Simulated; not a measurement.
**The cluster Ge₂S₅−: geometry, orbitals and charge**

Aim: characterise the cluster Ge₂S₅− as a doublet: its structure, frontier levels and distribution of charge and spin.

Program: an electronic-structure code, Gaussian basis. Level of theory: UKS PBE0-D4/def2-SVP. These are calculated values, not measurements.

Levels to be run: a search for the lowest solution at PBE-D4/def2-SVP; a single point at PBE0-D4/def2-SVP.

7 further runs of the same task are left out: 5 that didn't finish, 2 set aside as unsound or not needed.

### Step 1. The relaxed structure

The geometry is that of the doublet, from an earlier relaxation (B3LYP-D4/def2-SVPD). At that level it is the lowest of the isomers that a small search found.

7 atoms, charge -1, spin multiplicity 2.

Atoms are counted from 1 here; the program's logs count them from 0.

Bond lengths: Ge1–S5 2.348 Å, Ge1–S6 2.689 Å, Ge1–S7 2.348 Å, Ge2–S3 2.096 Å, Ge2–S4 2.518 Å, Ge2–S5 2.267 Å, Ge2–S7 2.267 Å, S4–S6 1.997 Å. Angles: S5–Ge1–S6 89.9°, S5–Ge1–S7 89.9°, S6–Ge1–S7 90.0°, S3–Ge2–S4 108.3°, S3–Ge2–S5 127.9°, S3–Ge2–S7 127.9°, S4–Ge2–S5 95.1°, S4–Ge2–S7 95.1°, S5–Ge2–S7 94.1°, Ge2–S4–S6 101.9°, Ge1–S5–Ge2 83.9°, Ge1–S6–S4 102.1°, Ge1–S7–Ge2 83.9°.

The ion is computed in the gas phase, without counter-ions or solvent.

Bonds by kind at the end (by distance):

```tsv
bond	count	shortest (Å)	longest (Å)
Ge–S	7	2.096	2.689
S–S	1	1.997	1.997
```

### Step 2. Searching for the lowest solution, PBE-D4/def2-SVP

start.molden holds the orbitals of an earlier run on this state, given as this run's starting guess.

Input file in.yaml:

```yaml
crystal:
  periodic: [false, false, false]
  atoms:
    - {symbol: Ge, position_ang: [-0.841111, -1.305962, 1.547777]}
    - {symbol: Ge, position_ang: [1.020787, 0.226405, -0.379771]}
    - {symbol: S, position_ang: [2.540775, 1.094784, -1.531929]}
    - {symbol: S, position_ang: [-1.186248, 1.171198, -1.139520]}
    - {symbol: S, position_ang: [0.327902, -1.932336, -0.389915]}
    - {symbol: S, position_ang: [-2.473995, 0.229102, 0.062118]}
    - {symbol: S, position_ang: [0.611891, 0.516819, 1.831230]}
basis:
  gaussian: {orbitals: def2-SVP, initial_orbitals: start.molden}
total_charge: -1
magnetization: {spin_polarized: true, initial_magnetization: 1}
hamiltonian: {xc: pbe, dispersion: d4}
output: {orbitals: {seedname: orbitals}}
```

Started as:

```bash
dft run in.yaml --threads 4 --pin off --events-out ev --progress --plain --max-ram 4787MiB
```

The program printed:

```text
Functional definition: PBE
  name "PBE"
  cite "Perdew, Burke & Ernzerhof, Phys. Rev. Lett. 77, 3865 (1996) doi:10.1103/PhysRevLett.77.3865"
  parent pbe
  parameter kappa = 0.804
  parameter beta = 0.06672455060314922
  exchange = pbe_x(kappa = kappa, mu = beta*pi^2/3)
  correlation = pbe_c(beta = beta)
1727 factors; their error is unknown
mean field evaluation 1: about -167085.0837 eV, gradient 1.5e2 eV
mean field evaluation 2: about -167108.0530 eV, gradient 3.3e1 eV
mean field evaluation 4: about -167142.2991 eV, gradient 1.3e1 eV
mean field evaluation 8: about -167149.4251 eV, gradient 2.7e-1 eV
mean field evaluation 16: about -167149.2741 eV, gradient 1.8e-5 eV
mean field evaluation 32: about -167149.4264 eV, gradient 2.1e-1 eV
mean field evaluation 64: about -167149.2477 eV, gradient 4.0e-1 eV
mean field -167149.27411601 eV, -6142.6225259160 hartree, gradient 2.9e-6 eV, S^2 0.751830; 11 other end points of the search recorded, 0 dependent functions left out
reference -167149.27414562 eV, -6142.6225270042 hartree; 73, 72 occupied and 81, 82 virtual orbitals, 1727 factors
Total energy: -167149.88626377 eV, -6142.6450219314 hartree
```

Wall time 26 s (4 threads of Intel Xeon at 2.50GHz, shared host).

HOMO -1.26 eV, LUMO -1.06 eV (over both spins); ⟨S²⟩ 0.752 (pure: 0.75).

### Step 3. Single point, PBE0-D4/def2-SVP

Changes to in.yaml since step 2:

```diff
@@ -14,3 +14,4 @@
 magnetization: {spin_polarized: true, initial_magnetization: 1}
-hamiltonian: {xc: pbe, dispersion: d4}
+hamiltonian: {xc: pbe0, dispersion: d4}
+scf: {omitted_lower_state_checks: [starts]}
 output: {orbitals: {seedname: orbitals}}
```

The command is unchanged.

The program printed:

```text
Functional definition: PBE0
  name "PBE0"
  cite "Adamo & Barone, J. Chem. Phys. 110, 6158 (1999) doi:10.1063/1.478522"
  cite "Perdew, Burke & Ernzerhof, Phys. Rev. Lett. 77, 3865 (1996) doi:10.1103/PhysRevLett.77.3865"
  parent pbe
  parameter a = 0.25
  parameter kappa = 0.804
  parameter beta = 0.06672455060314922
  exchange = (1 - a)*pbe_x(kappa = kappa, mu = beta*pi^2/3) + a*exact_x
  correlation = pbe_c(beta = beta)
these checks for a lower state are left out or cut short: starts
1422 factors; integrals over basis functions are off by at most 6.1e-4 eV
mean field evaluation 1: about -167155.9634 eV, gradient 7.4e0 eV
mean field evaluation 2: about -167156.1709 eV, gradient 3.4e-1 eV
mean field evaluation 4: about -167156.2008 eV, gradient 8.6e-2 eV
mean field evaluation 8: about -167156.2009 eV, gradient 1.3e-5 eV
mean field -167156.20088362 eV, -6142.8770799307 hartree, gradient 1.3e-5 eV, S^2 0.753616; 0 other end points of the search recorded, 0 dependent functions left out
reference -167156.20090591 eV, -6142.8770807497 hartree; 73, 72 occupied and 81, 82 virtual orbitals, 1422 factors
Total energy: -167156.73507488 eV, -6142.8967110975 hartree
Checks for a lower state left out: starts
```

Wall time 15 s (4 threads of Intel Xeon at 2.50GHz, shared host); peak memory 0.84 GiB.

From the report: HOMO -2.36 eV, LUMO -0.38 eV (over both spins); ⟨S²⟩ 0.754 (pure: 0.75).

Mulliken charges, from this run's orbitals:

```tsv
atom	value (e)
Ge1	0.22
Ge2	0.49
S3	-0.50
S4	-0.12
S5	-0.46
S6	-0.16
S7	-0.46
```

Mulliken spin populations:

```tsv
atom	value (e)
Ge1	-0.02
Ge2	-0.01
S3	0.00
S4	0.50
S5	0.01
S6	0.52
S7	0.01
```

Largest Mayer bond orders: Ge2–S3 1.69; S4–S6 1.51; Ge1–S7 0.99; Ge1–S5 0.99; Ge2–S5 0.91; Ge2–S7 0.91; Ge2–S4 0.48; Ge1–S6 0.47.

### Step 4. Outcome

| quantity | value |
| --- | --- |
| point group | Cs |
| commonest bond | Ge–S, 7 of mean length 2.362 Å |
| HOMO, LUMO at PBE0-D4/def2-SVP (over both spins) | -2.36, -0.38 eV |
| ⟨S²⟩ | 0.754 |

In words: No usable vibrations, so a minimum isn't proven. Whether this spin is the lowest isn't tested here. The point group is read from a loosely relaxed geometry; soft torsions can leave it below the true symmetry.
